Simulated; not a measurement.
# ScTa6: one candidate of a structure search, part 2 of 4

Aim: relax a trial structure of ScTa6 and see where it ends.

DFT PBE, scalar-relativistic, plane waves, PAW.

## 3. Coarse relaxation

input.yaml reads:

```yaml
crystal:
  lattice:
    - [4.8219728, 0.0, 0.0]
    - [0.0, 4.8219728, 0.0]
    - [0.0, 0.0, 4.8219728]
  atoms:
    - { symbol: Sc, position: [0.0, 0.0, 0.0] }
    - { symbol: Ta, position: [0.80013388, 0.5, 0.5] }
    - { symbol: Ta, position: [0.19986612, 0.5, 0.5] }
    - { symbol: Ta, position: [0.5, 0.5, 0.80013388] }
    - { symbol: Ta, position: [0.5, 0.5, 0.19986612] }
    - { symbol: Ta, position: [0.5, 0.19986612, 0.5] }
    - { symbol: Ta, position: [0.5, 0.80013388, 0.5] }
basis:
  ecutwfc: 420
kpoints:
  mp_grid: { grid: [4, 4, 4] }
hamiltonian:
  xc: pbe
scf:
  occupations: { method: gaussian, width: 0.1 }
  lower_state_search: "off"
output:
  forces: true
  stress: true
  eigenvalues: true
relax:
  adjacent_minimum: "off"
  f_tol: 0.04
  max_steps: 70
  cell: { stress_tol: 0.4 }
```

Command:

```console
$ dft run input.yaml --threads 1 --pin off --max-ram 2048MiB --backend cpu --events-out ev --progress --plain --runs-dir out
```

What it wrote:

```text
Warning: RAYON_NUM_THREADS=1 ignored (pool sized by the plan → 1); use --threads N
Engine: dft, aarch64-unknown-linux-gnu
Pseudopotentials: kind: paw
Pseudopotential: Sc, paw, valence charge 11, recommended cutoff 420 eV (normal), Sc.paw
Pseudopotential: Ta, paw, valence charge 13, recommended cutoff 420 eV (normal), Ta.paw
Functional definition: PBE
  parameter kappa = 0.804
  parameter beta = 0.06672455060314922
  exchange = pbe_x(kappa = kappa, mu = beta*pi^2/3)
  correlation = pbe_c(beta = beta)
Crystal: 7 atoms, lattice volume = 112.118 Å³
Basis set: ecut = 420 eV, 2109 PW (Γ), exchange–correlation on 72×72×72 points (8 copies of the dense FFT grid, shifted against one another)
Bands: 54, of which v1, the nominal top of the filled ones, is band 45 counted from 1 (44 counted from 0)
Symmetry: 48 space group operations
Space group: Pm-3m (ITA 221), of the structure as read, at distance tolerance 4.8e-5 Å
k-points: 10 of 64
Non-local potential: Sc, projectors of the file, l = 0: 3, l = 1: 2, l = 2: 3, l = 3: 1
Non-local potential: Ta, projectors of the file, l = 0: 3, l = 1: 2, l = 2: 2, l = 3: 1
PAW form: soft (Blöchl's): semilocal exchange-correlation on the pseudo side does not see the compensation charge
PAW one-centre angular grid: Sc, 590 points (default); XC on 64 Gauss nodes
PAW one-centre angular grid: Ta, 590 points (default); XC on 64 Gauss nodes
Initial density: superposition of atomic densities (neutral atoms: chi_scale 0, normalization atom), corrected by the library's trained network
Initial wavefunctions: pseudopotential atomic-orbital guess
Functional: x = pbe(κ = 0.804, μ = 0.2195149727645171), c = pbe(β = 0.06672455060314922)
SCF iter   1: F=—  HF=-61660.591773 eV  |F-HF|=—  |Δ(HF+E_count)|=         —  Δρ=6.79e-2  dr2=8.25e0  ethr=1.77e-3  ⟨swp⟩=6.5  Hψ=2212  notcnv=0
preconditioner: auto → LDOS  [insulator: Δε(μ)=0.135 eV  Ē_g=5.277 eV  σ=0.100 eV  W_gap=0.61  n_scr=32 (ndim 8)  ℏωp=20.1 eV  f_vac=0.015  D(μ)=2.97/eV (n_scr^D=18)  ε∞_Penn≈15.6  β→1.0]
SCF iter   2: F=—  HF=-61663.089617 eV  |F-HF|=—  |Δ(HF+E_count)|=    2.50e0  Δρ=7.70e-2  dr2=2.03e1  ethr=1.77e-3  ⟨swp⟩=4.5  Hψ=1685  notcnv=0  defer=24  recentre
preconditioner: auto → Resta (q_TF=auto, 2.625 Å⁻¹)  ε∞=14.0  [insulator: Δε(μ)=0.151 eV  Ē_g=5.593 eV  σ=0.100 eV  W_gap=0.62  n_scr=32 (ndim 8)  ℏωp=20.1 eV  f_vac=0.000  D(μ)=4.47/eV (n_scr^D=32)  ε∞_Penn≈14.0  β→0.5]
SCF iter   3: F=—  HF=-61658.302897 eV  |F-HF|=—  |Δ(HF+E_count)|=    4.79e0  Δρ=1.84e-2  dr2=2.56e-1  ethr=1.77e-3  ⟨swp⟩=4.8  Hψ=1557  notcnv=0  defer=28
SCF iter   4: F=—  HF=-61658.277843 eV  |F-HF|=—  |Δ(HF+E_count)|=   2.51e-2  Δρ=4.52e-3  dr2=2.67e-2  ethr=2.88e-4  ⟨swp⟩=2.2  Hψ=816  notcnv=0  defer=28
SCF iter   5: F=—  HF=-61658.277547 eV  |F-HF|=—  |Δ(HF+E_count)|=   2.96e-4  Δρ=1.04e-3  dr2=3.03e-3  ethr=3.00e-5  ⟨swp⟩=2.8  Hψ=889  notcnv=0  defer=28
SCF iter   6: F=—  HF=-61658.277560 eV  |F-HF|=—  |Δ(HF+E_count)|=   1.23e-5  Δρ=2.61e-4  dr2=1.28e-4  ethr=3.40e-6  ⟨swp⟩=2.0  Hψ=582  notcnv=0  defer=28
SCF iter   7: F=—  HF=-61658.277564 eV  |F-HF|=—  |Δ(HF+E_count)|=   4.33e-6  Δρ=6.45e-5  dr2=5.61e-6  ethr=1.44e-7  ⟨swp⟩=2.0  Hψ=661  notcnv=0  defer=28
SCF iter   8: F=—  HF=-61658.277312 eV  |F-HF|=—  |Δ(HF+E_count)|=   2.52e-4  Δρ=1.68e-5  dr2=6.14e-7  ethr=6.31e-9  ⟨swp⟩=2.0  Hψ=909  notcnv=0  defer=28
SCF iter   9: F=-61658.277312 eV  HF=-61658.277312 eV  |F-HF|=9.44e-9  |Δ(HF+E_count)|=   2.72e-8  Δρ=3.21e-6  dr2=1.83e-8  ethr=1.12e-10  ⟨swp⟩=12.1  Hψ=2303  notcnv=0
SCF 1 converged in 9 iterations: F = -61658.277312 eV  dr2 = 1.83e-8
relax step   1: F+E_penalty+E_count = -61658.27731152 eV  Δ(F+E_penalty+E_count) = +0.000e0 eV  max|allowed force component| = 2.698e1 eV/Å  Δτ_max = 0.0000 Å  P = +244.978 GPa  Ω = 112.118 Å³  (9 SCF iters, dr2 threshold 1.00e-7 eV, accepted)
Crystal: 7 atoms, lattice volume = 129.324 Å³
Basis set: ecut = 420 eV, 2517 PW (Γ), exchange–correlation on 72×72×72 points (8 copies of the dense FFT grid, shifted against one another)
Initial density: handed on by an earlier stage of this run
Initial wavefunctions: those handed on with the density
SCF iter   1: F=—  HF=-61685.116214 eV  |F-HF|=—  |Δ(HF+E_count)|=         —  Δρ=7.16e-2  dr2=2.65e1  ethr=3.10e-3  ⟨swp⟩=8.9  Hψ=2378  notcnv=0
preconditioner: auto → Kerker (q_TF=auto, 2.564 Å⁻¹)  [metal: Δε(μ)=0.049 eV  Ē_g=4.270 eV  σ=0.100 eV  W_gap=0.27  n_scr=32 (ndim 8)  ℏωp=18.8 eV  f_vac=0.000  D(μ)=5.00/eV (n_scr^D=32)]
SCF iter   2: F=—  HF=-61682.939514 eV  |F-HF|=—  |Δ(HF+E_count)|=    2.18e0  Δρ=4.13e-2  dr2=9.53e0  ethr=3.10e-3  ⟨swp⟩=3.0  Hψ=894  notcnv=0  defer=17
SCF iter   3: F=—  HF=-61681.711155 eV  |F-HF|=—  |Δ(HF+E_count)|=    1.23e0  Δρ=7.65e-3  dr2=1.37e-1  ethr=3.10e-3  ⟨swp⟩=3.4  Hψ=1052  notcnv=0  defer=17
SCF iter   4: F=—  HF=-61681.703359 eV  |F-HF|=—  |Δ(HF+E_count)|=   7.80e-3  Δρ=2.45e-3  dr2=7.54e-3  ethr=1.54e-4  ⟨swp⟩=2.7  Hψ=826  notcnv=0  defer=19
SCF iter   5: F=—  HF=-61681.703998 eV  |F-HF|=—  |Δ(HF+E_count)|=   6.39e-4  Δρ=6.30e-4  dr2=6.37e-4  ethr=8.47e-6  ⟨swp⟩=2.3  Hψ=814  notcnv=0  defer=19
SCF iter   6: F=—  HF=-61681.703690 eV  |F-HF|=—  |Δ(HF+E_count)|=   3.08e-4  Δρ=2.41e-4  dr2=1.24e-4  ethr=7.16e-7  ⟨swp⟩=2.0  Hψ=582  notcnv=0  defer=19
SCF iter   7: F=—  HF=-61681.703713 eV  |F-HF|=—  |Δ(HF+E_count)|=   2.31e-5  Δρ=5.95e-5  dr2=4.97e-6  ethr=1.39e-7  ⟨swp⟩=2.0  Hψ=649  notcnv=0  defer=19
SCF iter   8: F=-61681.703714 eV  HF=-61681.703714 eV  |F-HF|=9.26e-8  |Δ(HF+E_count)|=   1.09e-6  Δρ=1.34e-5  dr2=3.88e-7  ethr=7.87e-10  ⟨swp⟩=12.2  Hψ=2376  notcnv=0
SCF 2 converged in 8 iterations: F = -61681.703714 eV  dr2 = 3.88e-7
relax step   2: F+E_penalty+E_count = -61681.70371367 eV  Δ(F+E_penalty+E_count) = -2.343e1 eV  max|allowed force component| = 1.147e1 eV/Å  Δτ_max = 0.0974 Å  P = +140.675 GPa  Ω = 129.324 Å³  energy of the carried Pulay correction = -1.913e-2 eV  (8 SCF iters, dr2 threshold 7.00e-7 eV, accepted)
Crystal: 7 atoms, lattice volume = 148.218 Å³
Basis set: ecut = 420 eV, 2945 PW (Γ), exchange–correlation on 72×72×72 points (8 copies of the dense FFT grid, shifted against one another)
SCF iter   1: F=—  HF=-61696.086171 eV  |F-HF|=—  |Δ(HF+E_count)|=         —  Δρ=4.10e-2  dr2=8.85e0  ethr=3.10e-3  ⟨swp⟩=7.7  Hψ=2241  notcnv=0
preconditioner: auto → Kerker (q_TF=auto, 2.506 Å⁻¹)  [metal: Δε(μ)=0.049 eV  Ē_g=3.690 eV  σ=0.100 eV  W_gap=0.27  n_scr=32 (ndim 8)  ℏωp=17.5 eV  f_vac=0.004  D(μ)=6.84/eV (n_scr^D=56)]
SCF iter   2: F=—  HF=-61695.568452 eV  |F-HF|=—  |Δ(HF+E_count)|=   5.18e-1  Δρ=2.15e-2  dr2=2.50e0  ethr=3.10e-3  ⟨swp⟩=2.3  Hψ=657  notcnv=0  defer=11
SCF iter   3: F=—  HF=-61695.323324 eV  |F-HF|=—  |Δ(HF+E_count)|=   2.45e-1  Δρ=3.56e-3  dr2=1.88e-2  ethr=2.81e-3  ⟨swp⟩=2.5  Hψ=626  notcnv=0  defer=12
SCF iter   4: F=—  HF=-61695.324932 eV  |F-HF|=—  |Δ(HF+E_count)|=   1.61e-3  Δρ=1.05e-3  dr2=3.75e-3  ethr=2.12e-5  ⟨swp⟩=3.2  Hψ=1131  notcnv=0  defer=15
SCF iter   5: F=—  HF=-61695.324982 eV  |F-HF|=—  |Δ(HF+E_count)|=   4.97e-5  Δρ=4.81e-4  dr2=6.27e-4  ethr=4.21e-6  ⟨swp⟩=1.9  Hψ=602  notcnv=0  defer=15
SCF iter   6: F=—  HF=-61695.324514 eV  |F-HF|=—  |Δ(HF+E_count)|=   4.67e-4  Δρ=1.19e-4  dr2=2.94e-5  ethr=7.05e-7  ⟨swp⟩=2.0  Hψ=656  notcnv=0  defer=15
SCF iter   7: F=—  HF=-61695.324523 eV  |F-HF|=—  |Δ(HF+E_count)|=   9.09e-6  Δρ=2.83e-5  dr2=1.06e-6  ethr=3.30e-8  ⟨swp⟩=2.0  Hψ=683  notcnv=0  defer=15
SCF iter   8: F=-61695.324524 eV  HF=-61695.324524 eV  |F-HF|=8.62e-9  |Δ(HF+E_count)|=   5.19e-7  Δρ=5.62e-6  dr2=6.18e-8  ethr=7.87e-10  ⟨swp⟩=10.1  Hψ=2143  notcnv=0
SCF 3 converged in 8 iterations: F = -61695.324524 eV  dr2 = 6.18e-8
relax step   3: F+E_penalty+E_count = -61695.32452377 eV  Δ(F+E_penalty+E_count) = -1.362e1 eV  max|allowed force component| = 6.863e-2 eV/Å  Δτ_max = 0.0325 Å  P = +81.089 GPa  Ω = 148.218 Å³  energy of the carried Pulay correction = -3.726e-2 eV  (8 SCF iters, dr2 threshold 7.00e-7 eV, accepted)
[... from here on, the SCF cycles and remarks between the steps are left out ...]
relax step   4: F+E_penalty+E_count = -61703.25261754 eV  Δ(F+E_penalty+E_count) = -7.928e0 eV  max|allowed force component| = 5.268e-1 eV/Å  Δτ_max = 0.0028 Å  P = +45.371 GPa  Ω = 168.805 Å³  energy of the carried Pulay correction = -5.428e-2 eV  (8 SCF iters, dr2 threshold 7.00e-7 eV, accepted)
relax step   5: F+E_penalty+E_count = -61707.93313069 eV  Δ(F+E_penalty+E_count) = -4.681e0 eV  max|allowed force component| = 6.987e-1 eV/Å  Δτ_max = 0.0092 Å  P = +21.474 GPa  Ω = 191.875 Å³  energy of the carried Pulay correction = -7.072e-2 eV  (9 SCF iters, dr2 threshold 7.00e-7 eV, accepted)
relax step   6: F+E_penalty+E_count = -61710.00508438 eV  Δ(F+E_penalty+E_count) = -2.072e0 eV  max|allowed force component| = 9.949e-1 eV/Å  Δτ_max = 0.0115 Å  P = +6.111 GPa  Ω = 216.304 Å³  energy of the carried Pulay correction = -8.572e-2 eV  (9 SCF iters, dr2 threshold 7.00e-7 eV, accepted)
relax step   7: F+E_penalty+E_count = -61710.31952424 eV  Δ(F+E_penalty+E_count) = -3.144e-1 eV  max|allowed force component| = 9.934e-1 eV/Å  Δτ_max = 0.0092 Å  P = +0.378 GPa  Ω = 229.133 Å³  energy of the carried Pulay correction = -9.278e-2 eV  (7 SCF iters, dr2 threshold 7.00e-7 eV, accepted)
relax step   8: F+E_penalty+E_count = -61710.32598965 eV  Δ(F+E_penalty+E_count) = -6.465e-3 eV  max|allowed force component| = 1.088e0 eV/Å  Δτ_max = 0.0367 Å  P = +1.410 GPa  Ω = 232.582 Å³  energy of the carried Pulay correction = -9.460e-2 eV  (7 SCF iters, dr2 threshold 7.00e-7 eV, accepted)
relax step   9: F+E_penalty+E_count = -61710.39609213 eV  Δ(F+E_penalty+E_count) = -7.010e-2 eV  max|allowed force component| = 2.364e-2 eV/Å  Δτ_max = 0.0172 Å  P = -0.091 GPa  Ω = 232.955 Å³  energy of the carried Pulay correction = -9.479e-2 eV  (7 SCF iters, dr2 threshold 7.00e-7 eV, accepted)
relax step  10: F+E_penalty+E_count = -61711.09364412 eV  Δ(F+E_penalty+E_count) = -6.976e-1 eV  max|allowed force component| = 6.844e-2 eV/Å  Δτ_max = 0.0000 Å  P = +3.857 GPa  Ω = 232.955 Å³  stress off target by 3.86e0 GPa  SCF on the basis re-selected at this cell (its energy is not comparable with the rows above)  (9 SCF iters)
relax step  11: F+E_penalty+E_count = -61711.26693142 eV  Δ(F+E_penalty+E_count) = -1.733e-1 eV  max|allowed force component| = 1.203e-2 eV/Å  Δτ_max = 0.0110 Å  P = +1.728 GPa  Ω = 243.063 Å³  energy of the carried Pulay correction = -2.122e-3 eV  (7 SCF iters, dr2 threshold 7.00e-7 eV, accepted)
relax step  12: F+E_penalty+E_count = -61711.32148349 eV  Δ(F+E_penalty+E_count) = -5.455e-2 eV  max|allowed force component| = 2.229e-2 eV/Å  Δτ_max = 0.0118 Å  P = -0.118 GPa  Ω = 254.783 Å³  energy of the carried Pulay correction = -5.095e-3 eV  (8 SCF iters, dr2 threshold 7.00e-7 eV, accepted)
iter 1 solved again at ethr=7.51e-6 eV; its pass at ethr=3.10e-3 eV (dr2=6.68e-3 eV) is discarded
SCF iter   1: F=—  HF=-61711.322078 eV  |F-HF|=—  |Δ(HF+E_count)|=         —  Δρ=3.55e-4  dr2=2.99e-5  ethr=7.51e-6  ⟨swp⟩=2.9  Hψ=3389  notcnv=0
eigensolver tolerance schedule: the retry pair's looser diagonalisation over-reported the residual by 222.25 of it (diagonalisation noise at 1.17 of the residual, at the tolerance the schedule requests for it); recorded, not acted on — ethr = c·dr2/N_el stays at c = 1.0e-1
preconditioner: auto → LDOS  [metal: Δε(μ)=0.007 eV  Ē_g=2.295 eV  σ=0.100 eV  W_gap=0.04  n_scr=56 (ndim 8)  ℏωp=13.4 eV  f_vac=0.036  D(μ)=22.94/eV (n_scr^D=256)  β→1.0]
SCF iter   2: F=—  HF=-61711.326967 eV  |F-HF|=—  |Δ(HF+E_count)|=   4.89e-3  Δρ=4.20e-5  dr2=1.74e-5  ethr=3.36e-8  ⟨swp⟩=3.2  Hψ=840  notcnv=0
SCF iter   3: F=—  HF=-61711.326958 eV  |F-HF|=—  |Δ(HF+E_count)|=   8.47e-6  Δρ=1.25e-5  dr2=6.98e-7  ethr=1.95e-8  ⟨swp⟩=1.0  Hψ=540  notcnv=0
SCF iter   4: F=—  HF=-61711.326839 eV  |F-HF|=—  |Δ(HF+E_count)|=   1.20e-4  Δρ=7.09e-6  dr2=2.73e-7  ethr=7.85e-10  ⟨swp⟩=2.0  Hψ=766  notcnv=0
SCF iter   5: F=—  HF=-61711.326839 eV  |F-HF|=—  |Δ(HF+E_count)|=   1.71e-8  Δρ=4.19e-6  dr2=6.58e-8  ethr=3.06e-10  ⟨swp⟩=2.0  Hψ=795  notcnv=0
SCF iter   6: F=—  HF=-61711.326839 eV  |F-HF|=—  |Δ(HF+E_count)|=   1.24e-8  Δρ=2.90e-6  dr2=2.74e-8  ethr=7.40e-11  ⟨swp⟩=2.2  Hψ=790  notcnv=0
SCF iter   7: F=-61711.326839 eV  HF=-61711.326839 eV  |F-HF|=2.62e-10  |Δ(HF+E_count)|=   2.89e-9  Δρ=1.20e-6  dr2=2.46e-9  ethr=5.03e-12  ⟨swp⟩=3.9  Hψ=1836  notcnv=0
SCF 13 converged in 7 iterations: F = -61711.326839 eV  dr2 = 2.46e-9
relax step  13: F+E_penalty+E_count = -61711.32683885 eV  Δ(F+E_penalty+E_count) = -5.355e-3 eV  max|allowed force component| = 2.317e-2 eV/Å  Δτ_max = 0.0000 Å  P = -0.117 GPa  Ω = 254.783 Å³  stress off target by 1.17e-1 GPa  SCF on the basis re-selected at this cell (its energy is not comparable with the rows above)  (7 SCF iters)
basis re-selected at this cell: Δ(F+E_penalty+E_count) = -5.355e-3 eV, ΔP = +0.002 GPa vs the last step (what re-selecting the basis moved, of the pressure what is left beyond the Pulay correction that the steps carried, after the strain that the cell walked since its last selection, with what the two solves' SCF thresholds leave and, on support functions, any second-order correction that the steps lacked; it is no measure of the basis error at this ecutwfc). This SCF's stress stands 1.17e-1 GPa from its target on what of the cell is left free (relax.cell.stress_tol is 4.00e-1 GPa) and its largest allowed force component is 2.32e-2 eV/Å (relax.f_tol is 4.00e-2 eV/Å): within both
SCF converged after 7 iterations
Free energy (F): -61711.326839 eV
Harris-Foulkes:  -61711.326839 eV  (|F-HF|=2.62e-10)
Internal energy: -61711.212257 eV  (E = F + TS)
E sigma→0 (E₀):  -61711.269548 eV
Entropy (-TS):   -0.114582 eV (-16.369 meV/atom)
Fermi energy:    7.092890 eV
--- Per-component energies (eV) ---
  E_band       = -1747.857577
  E_kinetic    = 2435.862741
  E_local      = -10103.931155  (includes V_loc(G=0)·N_el)
  E_nonlocal   = 184.355393
  E_hartree    = 3928.795530
  E_xc         = -1397.404301
  E_vxc        = -1329.880927  (∫ρ·V_xc dr)
  E_paw        = -51335.418412  (= ΣΔE_a)
  E_vpaw       = -791.856213  (= ΣTr[D̂ρ^β])
  E_aug_tail   = 0.000975  (compensation charges beyond the density's cutoff)
  E_ewald      = -5423.473027
  E_smearing   = -0.114582  (= −TS)
  E_closure    = 0.000000  (closes the sum)
  Σ components = -61711.326839   (vs F -61711.326839, Δ=0.00e0)
--- Forces (eV/Å), atoms counted from 1 ---
  atom   1  Sc     0.00000000    -0.00000000    -0.00000000
  atom   2  Ta    -0.02316685    -0.00000000    -0.00000000
  atom   3  Ta     0.02316685     0.00000000     0.00000000
  atom   4  Ta    -0.00000000    -0.00000000    -0.02316685
  atom   5  Ta     0.00000000     0.00000000     0.02316685
  atom   6  Ta    -0.00000000     0.02316685     0.00000000
  atom   7  Ta     0.00000000    -0.02316685    -0.00000000
  max |Σ_I F_I| component: 3.12e-17 eV/Å
--- Stress (GPa, compression-positive) ---
       -0.116668       0.000000      -0.000000
        0.000000      -0.116668      -0.000000
       -0.000000      -0.000000      -0.116668
  P = ⅓ Tr σ = -0.1167 GPa (-1.167 kbar)
--- Band table (eV; the first three rows and the last of 10) ---
  k-point 0: bands = ["-60.5787", "-60.4085", "-60.4085", "-60.3694", "-60.3694", "-60.3694", "-44.4628", "-28.3890", "-27.3673", "-27.3673", "-27.3673", "-27.2970", "-27.2970", "-27.2970", "-27.2454", "-27.2454", "-26.9454", "-26.9454", "-26.9454", "-26.5055", "-26.5055", "-26.5055", "-26.3242", "-26.3242", "-26.3242", "-23.0152", "-23.0152", "-23.0152", "0.7802", "3.4323", "4.6695", "4.6695", "4.6695", "5.1726", "5.1726", "5.8354", "5.8876", "5.8876", "5.8876", "6.7895", "6.7895", "6.7895", "6.8996", "6.8996", "6.8996", "7.0764", "7.0764", "7.5726", "7.5726", "7.5726", "7.7594", "7.7594", "8.0508", "8.3779"]
  k-point 1: bands = ["-60.5693", "-60.4399", "-60.4085", "-60.3694", "-60.3694", "-60.3473", "-44.4628", "-28.3186", "-27.6529", "-27.3648", "-27.3648", "-27.3135", "-27.3135", "-27.2970", "-27.2454", "-26.9980", "-26.9454", "-26.9130", "-26.9130", "-26.5354", "-26.5354", "-26.5055", "-26.3577", "-26.3129", "-26.3129", "-23.0152", "-23.0152", "-23.0152", "1.0463", "3.6335", "4.0047", "4.7793", "4.7793", "5.3565", "5.3709", "5.5885", "5.5885", "5.6230", "6.0576", "6.0815", "6.7958", "6.7958", "6.8311", "7.0133", "7.0133", "7.0885", "7.1311", "7.5049", "7.6531", "7.6737", "7.6737", "7.7419", "8.2098", "8.3281"]
  k-point 2: bands = ["-60.5569", "-60.4649", "-60.4085", "-60.3694", "-60.3694", "-60.3346", "-44.4628", "-28.2069", "-27.8600", "-27.3604", "-27.3604", "-27.3303", "-27.3303", "-27.2970", "-27.2454", "-26.9454", "-26.8785", "-26.8785", "-26.8602", "-26.5667", "-26.5667", "-26.5055", "-26.4013", "-26.3036", "-26.3036", "-23.0152", "-23.0152", "-23.0152", "1.4154", "3.3761", "3.9582", "5.0283", "5.0283", "5.1115", "5.1974", "5.1974", "5.5187", "5.6177", "5.8508", "6.1215", "6.7737", "6.7765", "6.7765", "6.9922", "7.1334", "7.1411", "7.1411", "7.1801", "7.7238", "7.7249", "7.7562", "7.7562", "8.1835", "8.2152"]
  k-point 9: bands = ["-60.4852", "-60.4649", "-60.4649", "-60.4649", "-60.3118", "-60.3118", "-44.4628", "-27.8361", "-27.8361", "-27.8361", "-27.4447", "-27.4141", "-27.4141", "-27.4141", "-26.8193", "-26.8193", "-26.8193", "-26.7613", "-26.7613", "-26.7613", "-26.6376", "-26.6376", "-26.6376", "-26.1775", "-26.1775", "-23.0152", "-23.0152", "-23.0152", "3.5343", "3.7394", "3.7394", "3.7394", "4.6075", "4.6075", "4.6075", "4.8594", "5.0007", "6.5453", "6.5453", "6.5453", "6.6504", "6.6504", "6.9595", "6.9595", "6.9595", "7.3150", "7.3150", "7.3150", "7.7263", "7.7263", "7.7696", "7.7696", "7.7696", "8.2736"]
--- Relaxed structure (11 steps of the walk, 11 accepted, 2 SCFs on fresh bases) ---
  F+E_penalty+E_count = -61711.32683885 eV   max|allowed force component| = 2.317e-2 eV/Å   (the final SCF, on the basis selected at the relaxed cell)
  cell:  # Å, volume = 254.7831 Å³
    - [6.339527466099145, 8.586437668726417e-34, -1.1796320909371828e-33]
    - [-1.7413616580501263e-33, 6.339527466099145, -1.4765462906968807e-33]
    - [-2.206794727943708e-33, -1.4765462906968807e-33, 6.339527466099145]
  atoms:
    - { symbol: Sc, position: [3.854505972512534e-20, 2.4411871159247798e-19, -6.681143685688886e-19] }
    - { symbol: Ta, position: [0.7980269348892006, 0.5, 0.5] }
    - { symbol: Ta, position: [0.20197306511079943, 0.5, 0.5] }
    - { symbol: Ta, position: [0.5, 0.5, 0.7980269348892006] }
    - { symbol: Ta, position: [0.5, 0.5, 0.20197306511079943] }
    - { symbol: Ta, position: [0.5, 0.20197306511079943, 0.5] }
    - { symbol: Ta, position: [0.5, 0.7980269348892006, 0.5] }
```

Run time: 91 s. Hardware: 1 thread of Arm Neoverse V1, shared host; peak memory 0.51 GiB.

The steps of the relaxation:

```csv
step,energy from step 1 (eV/cell),largest force component (eV/Å),pressure (GPa),volume (Å³)
1,0.0000,26.9820,244.98,112.12
2,-23.4264,11.4710,140.68,129.32
3,-37.0472,0.0686,81.09,148.22
4,-44.9753,0.5268,45.37,168.80
5,-49.6558,0.6987,21.47,191.87
6,-51.7278,0.9949,6.11,216.30
7,-52.0422,0.9934,0.38,229.13
8,-52.0487,1.0875,1.41,232.58
9,-52.1188,0.0236,-0.09,232.95
10,-52.8163,0.0684,3.86,232.95
11,-52.9896,0.0120,1.73,243.06
12,-53.0442,0.0223,-0.12,254.78
13,-53.0495,0.0232,-0.12,254.78
```

Step 1 is the start. Steps 10, 13 each repeat the geometry before them on a plane-wave basis chosen anew, so the energy can jump there without any move.

|  | before | after | change |
| --- | --- | --- | --- |
| a (Å) | 4.822 | 6.340 | +31.5 % |
| b (Å) | 4.822 | 6.340 | +31.5 % |
| c (Å) | 4.822 | 6.340 | +31.5 % |
| volume (Å³/atom) | 16.02 | 36.40 | +127.2 % |
| shortest distance (Å) | 1.927 | 2.561 | +32.9 % |
| space group (0.01 Å) | Pm-3m | Pm-3m | same |

The run keeps the 48 symmetry operations of the start, so it could not have lowered the symmetry.

[end of part 2 of 4]
